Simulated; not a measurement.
**ZrN: stress in a strained cell**

Aim: deform ZrN (equal xx and yy strain of -3 %) and compute stress, forces and field gradients with LAPW, PAW and all-electron datasets made for the crystal.

Method: DFT PBE, scalar-relativistic.

## Step 1: The system as given

It takes space group Fm-3m (No. 225, cubic). The conventional cell has a = 4.568 Å, b = 4.568 Å, c = 4.568 Å, α = 90.00°, β = 90.00°, γ = 90.00°. Zr (site symmetry m-3m) is surrounded by 6 N at 2.28 Å. N (site symmetry m-3m) has 6 Zr at 2.28 Å as nearest neighbours.

As a file:

```cif
data_structure
_symmetry_space_group_name_H-M 'P 1'
_symmetry_Int_Tables_number 1
_cell_length_a 3.2304
_cell_length_b 3.2304
_cell_length_c 3.2304
_cell_angle_alpha 60.000
_cell_angle_beta 60.000
_cell_angle_gamma 60.000
_cell_volume 23.84
loop_
_atom_site_label
_atom_site_type_symbol
_atom_site_fract_x
_atom_site_fract_y
_atom_site_fract_z
_atom_site_occupancy
Zr1 Zr 0.00000 0.00000 0.00000 1
N1 N 0.50000 0.50000 0.50000 1
```

Atoms are numbered in the order of the input: Zr1, N2.

## Step 2: The deformed structure

Space group Fm-3m before, I4/mmm after.

## Step 3: All-electron LAPW

The input, input.yaml:

```yaml
crystal:
  lattice:
    - [0.0, 2.2157031, 2.28423]
    - [2.2157031, 0.0, 2.28423]
    - [2.2157031, 2.2157031, 0.0]
  atoms:
    - { symbol: Zr, position: [0.0, 0.0, 0.0] }
    - { symbol: "N", position: [0.5, 0.5, 0.5] }
kpoints:
  mp_grid: { grid: [9, 9, 9] }
  band_path:
    path:
      - [0.0, 0.0, 0.0]
      - [0.0, 0.5, 0.5]
      - [0.25, 0.75, 0.5]
      - [0.0, 0.5, 0.0]
      - [0.0, 0.0, 0.0]
      - [0.5, 0.5, 0.0]
      - [0.3676125, 0.6323875, 0.0]
      - [-0.3676125, 0.3676125, 0.0]
      - [0.0, 0.0, 0.0]
    npoints: 5
scf:
  occupations: { method: fermi_dirac, width: 0.01 }
hamiltonian:
  xc: pbe
  pseudopotentials: { kind: all_electron, lapw: { basis_error: 0.00025 } }
output:
  forces: true
  stress: true
  eigenvalues: true
```

Started as:

```sh
$ dft run input.yaml --threads 1 --pin off --max-ram 3072MiB --backend cpu --events-out ev --progress --plain --runs-dir out
```

Output, cut to the lines that bear on the results:

```text
LAPW: plane waves up to 9.570 Å⁻¹, error target 2.5e-4 eV per atom; small_component_spin mean_spin; N in spheres of 1.026 Å, 7 of its electrons in bands, Dirac shells []; Zr in spheres of 1.190 Å, 30 of its electrons in bands, Dirac shells []
[...]
Pseudopotentials: kind: all_electron
Pseudopotential: Zr, LAPW, valence charge 30, Koelling and Harmon's equation, gaussian nucleus
Pseudopotential: N, LAPW, valence charge 7, Koelling and Harmon's equation, gaussian nucleus
Functional definition: PBE
[...]
Crystal: 2 atoms, lattice volume = 22.428 Å³
Basis set: ecut = 348.93954679418204 eV, 331 PW (Γ), exchange–correlation at level 2
Bands: 23, of which v1, the nominal top of the filled ones, is band 19 counted from 1 (18 counted from 0)
Symmetry: 16 space group operations
Space group: I4/mmm (ITA 139), of the structure as read, at distance tolerance 2.8e-5 Å
k-points: 75 of 729
[...]
SCF iter   1: F=—  HF=-99422.639281 eV  |F-HF|=—  |Δ(HF+E_count)|=         —  Δρ=1.25e-1  dr2=4.44e0  ethr=1.20e-2  ⟨swp⟩=2.0  Hψ=11607  notcnv=0
[...]
the basis was enlarged: its passes take 260.8 KiB over the memory plan, 1 of 1 planned eigensolver slots
[...]
SCF iter   9: F=-99420.577333 eV  HF=-99420.577333 eV  |F-HF|=5.90e-8  |Δ(HF+E_count)|=   3.22e-8  Δρ=1.56e-5  dr2=6.21e-8  ethr=2.09e-9  ⟨swp⟩=2.0  Hψ=5069  notcnv=0
[...]
NSCF: frozen V_eff on 41 k-points
SCF converged after 9 iterations
Free energy (F): -99420.577333 eV
[...]
E sigma→0 (E₀):  -99420.577122 eV
Entropy (-TS):   -0.000421 eV (-0.211 meV/atom)
Fermi energy:    20.963512 eV
[...]
--- Forces (eV/Å), atoms counted from 1 ---
  atom   1  Zr     0.00000000     0.00000000    -0.00000000
  atom   2  N      0.00000000     0.00000000     0.00000000
[...]
--- Stress (GPa, compression-positive) ---
       29.303912       0.000000       0.000000
        0.000000      29.303912       0.000000
        0.000000       0.000000      12.354779
  P = ⅓ Tr σ = 23.6542 GPa (236.542 kbar)
--- Band table (eV; the first three rows and the last of 75) ---
  k-point 0: bands = ["-378.0354", "-356.2980", "-290.9262", "-290.9122", "-290.9122", "-148.0846", "-148.0783", "-148.0783", "-148.0709", "-148.0680", "-28.4505", "-6.0041", "-5.9851", "-5.9851", "4.3579", "18.0635", "18.2461", "18.2461", "20.2894", "20.6263", "20.6263", "22.3408", "22.9010"]
[...]
```

Run time: 20 s. Hardware: 1 thread of Arm Neoverse V1, shared host; peak memory 0.38 GiB.

In short: pressure 23.65 GPa; no gap.

## Step 4: PAW on the default files

The input, input.yaml:

```yaml
crystal:
  lattice:
    - [0.0, 2.2157031, 2.28423]
    - [2.2157031, 0.0, 2.28423]
    - [2.2157031, 2.2157031, 0.0]
  atoms:
    - { symbol: Zr, position: [0.0, 0.0, 0.0] }
    - { symbol: "N", position: [0.5, 0.5, 0.5] }
kpoints:
  mp_grid: { grid: [9, 9, 9] }
scf:
  occupations: { method: fermi_dirac, width: 0.01 }
hamiltonian:
  xc: pbe
  pseudopotentials: { kind: paw }
output:
  forces: true
  stress: true
  eigenvalues: true
  efg: { contact_densities: true }
```

Started as:

```sh
$ dft run input.yaml --threads 1 --pin off --max-ram 3072MiB --backend cpu --events-out ev --progress --plain --runs-dir out
```

Output, cut to the lines that bear on the results:

```text
Zr: output.efg is read without spin–orbit coupling, which moves field gradients at and beside such atoms by some per cent and up to a factor of two; PAW files take it under magnetization.noncollinear and magnetization.spin_orbit
[...]
Pseudopotentials: kind: paw
Pseudopotential: Zr, paw, valence charge 12, recommended cutoff 420 eV (normal)
Pseudopotential: N, paw, valence charge 5, recommended cutoff 420 eV (normal)
Functional definition: PBE
[...]
Crystal: 2 atoms, lattice volume = 22.428 Å³
Basis set: ecut = 420 eV, 427 PW (Γ), exchange–correlation on 48×48×48 points (8 copies of the dense FFT grid, shifted against one another)
Bands: 13, of which v1, the nominal top of the filled ones, is band 9 counted from 1 (8 counted from 0)
Symmetry: 16 space group operations
Space group: I4/mmm (ITA 139), of the structure as read, at distance tolerance 2.8e-5 Å
k-points: 75 of 729
[...]
Fermi energy:    19.083575 eV
[...]
--- Forces (eV/Å), atoms counted from 1 ---
  atom   1  Zr    -0.00000000     0.00000000    -0.00000000
  atom   2  N      0.00000000     0.00000000     0.00000000
[...]
--- Stress (GPa, compression-positive) ---
       29.283902       0.000000       0.000000
        0.000000      29.283902      -0.000000
        0.000000      -0.000000      12.310185
  P = ⅓ Tr σ = 23.6260 GPa (236.260 kbar)
--- PAW observables at the nuclei: V_zz in 10²¹ V/m², potentials from the cell's mean, atoms counted from 1 ---
  atom   1  Zr V_zz =    +5.985135   η = 0.0000   by run symmetry: allowed
            electrostatic potential = -5933.344255 V   contact ρ = 490516.789328 e/Å³
  atom   2  N  V_zz =    +1.063685   η = 0.0000   by run symmetry: allowed
            electrostatic potential = -525.542347 V   contact ρ = 1414.865664 e/Å³
--- Band table (eV; the first three rows and the last of 75) ---
  k-point 0: bands = ["-30.3316", "-7.8846", "-7.8656", "-7.8656", "2.4748", "16.1821", "16.3656", "16.3656", "18.4103", "18.7470", "18.7470", "20.4628", "21.0242"]
[...]
```

Wall time 2.8 s (1 thread of Arm Neoverse V1, shared host); peak memory 0.33 GiB.

In short: pressure 23.63 GPa; no gap; Vzz Zr1 5.99 (η = 0.00), N2 1.06 (η = 0.00) (10²¹ V/m²).

## Step 5: All-electron PAW on datasets made for the crystal

Changes to input.yaml since step 4:

```diff
@@ -14,3 +14,3 @@
   xc: pbe
-  pseudopotentials: { kind: paw }
+  pseudopotentials: { kind: all_electron, datasets: crystal }
 output:
```

Started as:

```sh
$ dft run input.yaml --threads 1 --pin off --max-ram 3072MiB --backend cpu --events-out ev --progress --plain --runs-dir out
```

Output, cut to the lines that bear on the results:

```text
[...]
band count auto-derived: 15 (N_el = 17.0; filled up to band 9; 13 by the electrons, moments and atoms)
Zr: output.efg is read without spin–orbit coupling, which moves field gradients at and beside such atoms by some per cent and up to a factor of two; PAW files take it under magnetization.noncollinear and magnetization.spin_orbit
[...]
Pseudopotentials: kind: all_electron
Pseudopotential: Zr, paw, valence charge 12, recommended cutoff 340 eV (normal), Koelling and Harmon's equation, gaussian nucleus
Pseudopotential: N, paw, valence charge 5, recommended cutoff 340 eV (normal), Koelling and Harmon's equation, gaussian nucleus
Functional definition: PBE
[...]
Crystal: 2 atoms, lattice volume = 22.428 Å³
Basis set: ecut = 340 eV, 331 PW (Γ), exchange–correlation on 40×40×40 points (8 copies of the dense FFT grid, shifted against one another)
[...]
--- Forces (eV/Å), atoms counted from 1 ---
  atom   1  Zr    -0.00000000     0.00000000     0.00000000
  atom   2  N      0.00000000     0.00000000     0.00000000
[...]
--- Stress (GPa, compression-positive) ---
       29.303339       0.000000       0.000000
        0.000000      29.303339       0.000000
        0.000000       0.000000      12.355853
  P = ⅓ Tr σ = 23.6542 GPa (236.542 kbar)
--- PAW observables at the nuclei: V_zz in 10²¹ V/m², potentials from the cell's mean, atoms counted from 1 ---
  atom   1  Zr V_zz =    +5.978272   η = 0.0000   by run symmetry: allowed
            electrostatic potential = -5933.248513 V   contact ρ = 490583.631508 e/Å³
  atom   2  N  V_zz =    +1.056977   η = 0.0000   by run symmetry: allowed
            electrostatic potential = -525.572915 V   contact ρ = 1415.129368 e/Å³
--- Band table (eV; the first three rows and the last of 75) ---
  k-point 0: bands = ["-28.4504", "-6.0039", "-5.9851", "-5.9851", "4.3578", "18.0634", "18.2459", "18.2459", "20.2894", "20.6264", "20.6264", "22.3408", "22.9009"]
[...]
```

Wall time 7.4 s (1 thread of Arm Neoverse V1, shared host); peak memory 0.41 GiB.

Read from it: pressure 23.65 GPa; no gap; Vzz Zr1 5.98 (η = 0.00), N2 1.06 (η = 0.00) (10²¹ V/m²).

## Step 6: Stress and forces compared

Stress (GPa, compression positive):

```
          method     xx     yy     zz    yz    xz    xy
            LAPW  29.30  29.30  12.35  0.00  0.00  0.00
             PAW  29.28  29.28  12.31  0.00  0.00  0.00
crystal datasets  29.30  29.30  12.36  0.00  0.00  0.00
```

| method | pressure (GPa) | Vzz Zr1 (10²¹ V/m²) | Vzz N2 (10²¹ V/m²) | SCF cycles, all passes |
| --- | --- | --- | --- | --- |
| LAPW | 23.65 | – | – | 9 |
| PAW | 23.63 | 5.99 | 1.06 | 6 |
| crystal datasets | 23.65 | 5.98 | 1.06 | 8 |

## Step 7: What came out

| quantity | value |
| --- | --- |
| pressure | LAPW 23.65, PAW 23.63, crystal datasets 23.65 GPa |
| largest shear or deviatoric stress (LAPW) | 11.30 GPa |

**Reading.** The largest part of the stress beyond the pressure is 11.30 GPa in size, in the zz component; the atoms are carried along and not relaxed. No run of the undeformed cell stands beside it, so the pressure holds what the given cell had before the change. PAW: stress within 0.04 GPa of LAPW. Crystal datasets: stress within 0.01 GPa of LAPW. 
